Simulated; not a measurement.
# K2NiF6: a trial structure relaxed, part 4 of 4

Where does K2NiF6 go from the start given, structure listed in a database for this formula (Fm-3m, No. 225)?

DFT PBE, scalar-relativistic, plane waves, PAW. Earlier steps stand in the parts before.

## 5. Changed: dispersion d3bj

Input file input.yaml:

```yaml
crystal:
  lattice:
    - [0.0, 4.1486774147, 4.1486774147]
    - [4.1486774147, 0.0, 4.1486774147]
    - [4.1486774147, 4.1486774147, 0.0]
  atoms:
    - { symbol: K, position: [0.25, 0.25, 0.25] }
    - { symbol: K, position: [0.75, 0.75, 0.75] }
    - { symbol: Ni, position: [0.0, 0.0, 0.0] }
    - { symbol: F, position: [0.7823986221, 0.2176013779, 0.7823986221] }
    - { symbol: F, position: [0.2176013779, 0.2176013779, 0.7823986221] }
    - { symbol: F, position: [0.7823986221, 0.7823986221, 0.2176013779] }
    - { symbol: F, position: [0.2176013779, 0.7823986221, 0.2176013779] }
    - { symbol: F, position: [0.2176013779, 0.7823986221, 0.7823986221] }
    - { symbol: F, position: [0.7823986221, 0.2176013779, 0.2176013779] }
basis:
  ecutwfc: 420
kpoints:
  mp_grid: { grid: [6, 6, 6] }
hamiltonian:
  xc: pbe
  dispersion: d3bj
scf:
  occupations: { method: gaussian, width: 0.02 }
output:
  forces: true
  eigenvalues: true
  stress: true
```

Command:

```sh
> dft run input.yaml --threads 1 --pin off --max-ram 2560MiB --backend cpu --events-out ev --progress --plain --runs-dir out
```

What it wrote:

```text
Warning: RAYON_NUM_THREADS=1 ignored (pool sized by the plan → 1); use --threads N
Engine: dft, aarch64-unknown-linux-gnu
Pseudopotentials: kind: paw
Pseudopotential: K, paw, valence charge 9, recommended cutoff 420 eV (normal), K.paw
Pseudopotential: Ni, paw, valence charge 18, recommended cutoff 420 eV (normal), Ni.paw
Pseudopotential: F, paw, valence charge 7, recommended cutoff 420 eV (normal), F.paw
Functional definition: PBE
  parameter kappa = 0.804
  parameter beta = 0.06672455060314922
  exchange = pbe_x(kappa = kappa, mu = beta*pi^2/3)
  correlation = pbe_c(beta = beta)
Crystal: 9 atoms, lattice volume = 142.810 Å³
Basis set: ecut = 420 eV, 2741 PW (Γ), exchange–correlation on 80×80×80 points (8 copies of the dense FFT grid, shifted against one another)
Bands: 48, of which v1, the nominal top of the filled ones, is band 39 counted from 1 (38 counted from 0)
Symmetry: 48 space group operations
Space group: Fm-3m (ITA 225), of the structure as read, at distance tolerance 5.2e-5 Å
k-points: 16 of 216
Non-local potential: K, projectors of the file, l = 0: 3, l = 1: 2, l = 2: 2
Non-local potential: Ni, projectors of the file, l = 0: 3, l = 1: 2, l = 2: 3, l = 3: 1
Non-local potential: F, projectors of the file, l = 0: 2, l = 1: 2, l = 2: 1
PAW form: soft (Blöchl's): semilocal exchange-correlation on the pseudo side does not see the compensation charge
PAW one-centre angular grid: K, 110 points (default); XC on 64 Gauss nodes
PAW one-centre angular grid: Ni, 590 points (default); XC on 64 Gauss nodes
PAW one-centre angular grid: F, 110 points (default); XC on 64 Gauss nodes
Initial density: superposition of atomic densities (neutral atoms: chi_scale 0, normalization atom), corrected by the library's trained network
Initial wavefunctions: pseudopotential atomic-orbital guess
Functional: x = pbe(κ = 0.804, μ = 0.2195149727645171), c = pbe(β = 0.06672455060314922)
SCF iter   1: F=—  HF=-13769.877450 eV  |F-HF|=—  |Δ(HF+E_count)|=         —  Δρ=2.56e-3  dr2=6.64e-3  ethr=1.77e-3  ⟨swp⟩=7.7  Hψ=3004  notcnv=0  defer=1
preconditioner: auto → Resta (q_TF=auto, 2.467 Å⁻¹)  ε∞=3.5  [insulator: Δε(μ)=1.751 eV  Ē_g=16.505 eV  σ=0.020 eV  W_gap=1.00  n_scr=26 (ndim 8)  ℏωp=26.0 eV  f_vac=0.212  D(μ)=0.00/eV (n_scr^D=0)  ε∞_Penn≈3.5]
SCF iter   2: F=—  HF=-13769.882465 eV  |F-HF|=—  |Δ(HF+E_count)|=   5.01e-3  Δρ=5.02e-3  dr2=2.31e-2  ethr=8.52e-6  ⟨swp⟩=2.5  Hψ=1644  notcnv=0  defer=39
SCF iter   3: F=—  HF=-13769.879778 eV  |F-HF|=—  |Δ(HF+E_count)|=   2.69e-3  Δρ=7.66e-4  dr2=2.51e-4  ethr=8.52e-6  ⟨swp⟩=2.0  Hψ=1380  notcnv=0  defer=39
SCF iter   4: F=—  HF=-13769.880054 eV  |F-HF|=—  |Δ(HF+E_count)|=   2.76e-4  Δρ=3.36e-4  dr2=1.28e-4  ethr=3.22e-7  ⟨swp⟩=2.1  Hψ=1157  notcnv=0  defer=23
automatic band count: iteration 4 solves 47 bands in place of 48: the levels show a gap, and the empty bands left out lie too high to hold charge; the band table lists the bands solved (type scf.n_extra_bands for more)
SCF iter   5: F=—  HF=-13769.880040 eV  |F-HF|=—  |Δ(HF+E_count)|=   1.41e-5  Δρ=1.31e-4  dr2=2.52e-5  ethr=1.64e-7  ⟨swp⟩=2.9  Hψ=1185  notcnv=0  defer=23
SCF iter   6: F=—  HF=-13769.880059 eV  |F-HF|=—  |Δ(HF+E_count)|=   1.98e-5  Δρ=1.93e-5  dr2=5.01e-7  ethr=3.24e-8  ⟨swp⟩=1.9  Hψ=742  notcnv=0  defer=23
SCF iter   7: F=—  HF=-13769.880060 eV  |F-HF|=—  |Δ(HF+E_count)|=   5.55e-7  Δρ=1.81e-5  dr2=3.25e-7  ethr=1.28e-10  ⟨swp⟩=7.8  Hψ=3299  notcnv=0
SCF iter   8: F=-13769.880060 eV  HF=-13769.880060 eV  |F-HF|=1.25e-8  |Δ(HF+E_count)|=   9.70e-9  Δρ=3.69e-6  dr2=1.62e-8  ethr=1.28e-10  ⟨swp⟩=3.2  Hψ=2748  notcnv=0
SCF 1 converged in 8 iterations: F = -13769.880060 eV  dr2 = 1.62e-8
SCF converged after 8 iterations
Free energy (F): -13769.880060 eV
Harris-Foulkes:  -13769.880060 eV  (|F-HF|=1.25e-8)
Internal energy: -13769.880060 eV  (E = F + TS)
E sigma→0 (E₀):  -13769.880060 eV
Fermi energy:    1.968341 eV
--- Per-component energies (eV) ---
  E_band       = -1056.970243
  E_kinetic    = 2016.426150
  E_local      = -11685.090976  (includes V_loc(G=0)·N_el)
  E_nonlocal   = 1087.585738
  E_hartree    = 4762.692198
  E_xc         = -832.927176
  E_vxc        = -1051.291237  (∫ρ·V_xc dr)
  E_paw        = -4380.319062  (= ΣΔE_a)
  E_vpaw       = -950.007180  (= ΣTr[D̂ρ^β])
  E_aug_tail   = 0.013341  (compensation charges beyond the density's cutoff)
  E_ewald      = -4737.297179
  E_disp       = -0.963095  (pairwise vdW)
  E_smearing   = -0.000000  (= −TS)
  E_closure    = 0.000000  (closes the sum)
  Σ components = -13769.880060   (vs F -13769.880060, Δ=0.00e0)
--- Forces (eV/Å), atoms counted from 1 ---
  atom   1  K     -0.00000000    -0.00000000    -0.00000000
  atom   2  K     -0.00000000    -0.00000000     0.00000000
  atom   3  Ni     0.00000000    -0.00000000    -0.00000000
  atom   4  F      0.00000000    -0.00253784    -0.00000000
  atom   5  F     -0.00000000    -0.00000000     0.00253784
  atom   6  F      0.00000000     0.00000000    -0.00253784
  atom   7  F     -0.00000000     0.00253784     0.00000000
  atom   8  F     -0.00253784    -0.00000000    -0.00000000
  atom   9  F      0.00253784     0.00000000    -0.00000000
  max |Σ_I F_I| component: 2.18e-18 eV/Å
--- Stress (GPa, compression-positive) ---
       -1.018765       0.000000       0.000000
        0.000000      -1.018765      -0.000000
       -0.000000      -0.000000      -1.018765
  P = ⅓ Tr σ = -1.0188 GPa (-10.188 kbar)
--- Band table (eV; the first three rows and the last of 16) ---
  k-point 0: bands = ["-102.8057", "-63.1373", "-63.1373", "-63.1373", "-24.9888", "-24.9564", "-20.0037", "-19.3231", "-19.3231", "-19.3231", "-19.2228", "-19.2228", "-8.5703", "-8.5703", "-8.5703", "-8.4482", "-8.4482", "-8.4482", "-3.2717", "-3.1422", "-3.1422", "-2.4411", "-2.4411", "-2.4411", "-1.8557", "-1.8557", "-1.8557", "-0.1078", "-0.1078", "-0.1078", "0.0393", "0.0393", "0.0393", "0.5352", "0.5352", "0.5352", "0.9569", "0.9569", "0.9569", "3.1610", "3.1610", "8.2252", "11.0192", "11.0192", "11.6797", "11.6797", "11.6797"]
  k-point 1: bands = ["-102.8057", "-63.1373", "-63.1373", "-63.1373", "-24.9860", "-24.9579", "-19.9999", "-19.3338", "-19.3200", "-19.3200", "-19.2267", "-19.2267", "-8.5570", "-8.5570", "-8.5426", "-8.4510", "-8.4510", "-8.4390", "-3.2182", "-3.1615", "-3.1615", "-2.4622", "-2.4357", "-2.4357", "-1.8986", "-1.8066", "-1.8066", "-0.1546", "-0.1546", "-0.0893", "-0.0875", "0.0247", "0.0247", "0.4978", "0.4978", "0.5141", "0.9578", "0.9759", "0.9759", "3.1362", "3.1362", "8.5243", "11.1731", "11.1731", "11.6138", "11.8471", "11.8471"]
  k-point 2: bands = ["-102.8057", "-63.1373", "-63.1373", "-63.1373", "-24.9787", "-24.9626", "-19.9917", "-19.3557", "-19.3127", "-19.3127", "-19.2354", "-19.2354", "-8.5246", "-8.5246", "-8.4822", "-8.4623", "-8.4623", "-8.4246", "-3.1970", "-3.1970", "-3.1058", "-2.4960", "-2.4240", "-2.4240", "-1.9895", "-1.7082", "-1.7082", "-0.3356", "-0.2497", "-0.2497", "-0.0478", "0.0048", "0.0048", "0.4188", "0.4188", "0.4679", "0.9524", "1.0080", "1.0080", "3.0891", "3.0891", "9.3105", "11.2091", "11.5820", "11.5820", "12.2085", "12.2085"]
  k-point 15: bands = ["-102.8057", "-63.1373", "-63.1373", "-63.1373", "-24.9717", "-24.9665", "-19.9827", "-19.3419", "-19.3298", "-19.3255", "-19.2562", "-19.2271", "-8.5058", "-8.4908", "-8.4826", "-8.4454", "-8.4163", "-8.3999", "-3.3248", "-3.1788", "-2.9426", "-2.5602", "-2.4466", "-2.3840", "-1.7893", "-1.7693", "-1.7102", "-0.3882", "-0.2700", "-0.2433", "-0.2186", "-0.1543", "-0.1045", "0.2741", "0.3449", "0.4682", "0.9277", "1.0439", "1.0943", "2.9005", "3.1193", "10.8334", "11.1486", "11.5048", "11.8044", "11.9312", "12.5095"]
```

It took 7.3 s on 1 thread of Arm Neoverse V1, shared host; peak memory 0.41 GiB.

| run | ending | energy change | pressure (GPa) | gap (eV) | force (eV/Å) | cycles | time |
| --- | --- | --- | --- | --- | --- | --- | --- |
| step 4 | converged | 0 | 0.0 | 1.75 | 0.00 | - | 63 s |
| variant | converged | -107.0 meV/atom (offset of the dispersion model) | -1.0 | 1.75 | 0.00 | 8 | 7.3 s |

Changing the dispersion term moves the energy by -107.0 meV/atom, and the pressure goes from 0.0 to -1.0 GPa. The dispersion term adds attraction between atoms and pulls the pressure down.

## 6. Results

What follows sums up all 4 parts. Changes of volume or cell count from the first structure of part 1.

Formation energies count from the elements, computed with the same settings in runs not shown here.

| quantity | value |
| --- | --- |
| cell (conventional) | a = 8.297 Å, b = 8.297 Å, c = 8.297 Å, α = 90.00°, β = 90.00°, γ = 90.00° |
| space group | Fm-3m (No. 225) |
| volume | 15.87 Å³/atom |
| gap on the mesh | 1.75 eV |
| formation energy from the elements | -2.230 eV/atom |

**Reading.** The space group stayed Fm-3m, and from the first guess the volume went from 14.24 to 15.87 Å³/atom. With -2.23 eV/atom it lies under the elements, which doesn't yet make it stable against other compounds of them.

The gaps are Kohn-Sham values of a semilocal functional, not quasiparticle or optical gaps. Such gaps usually fall short of the measured ones.
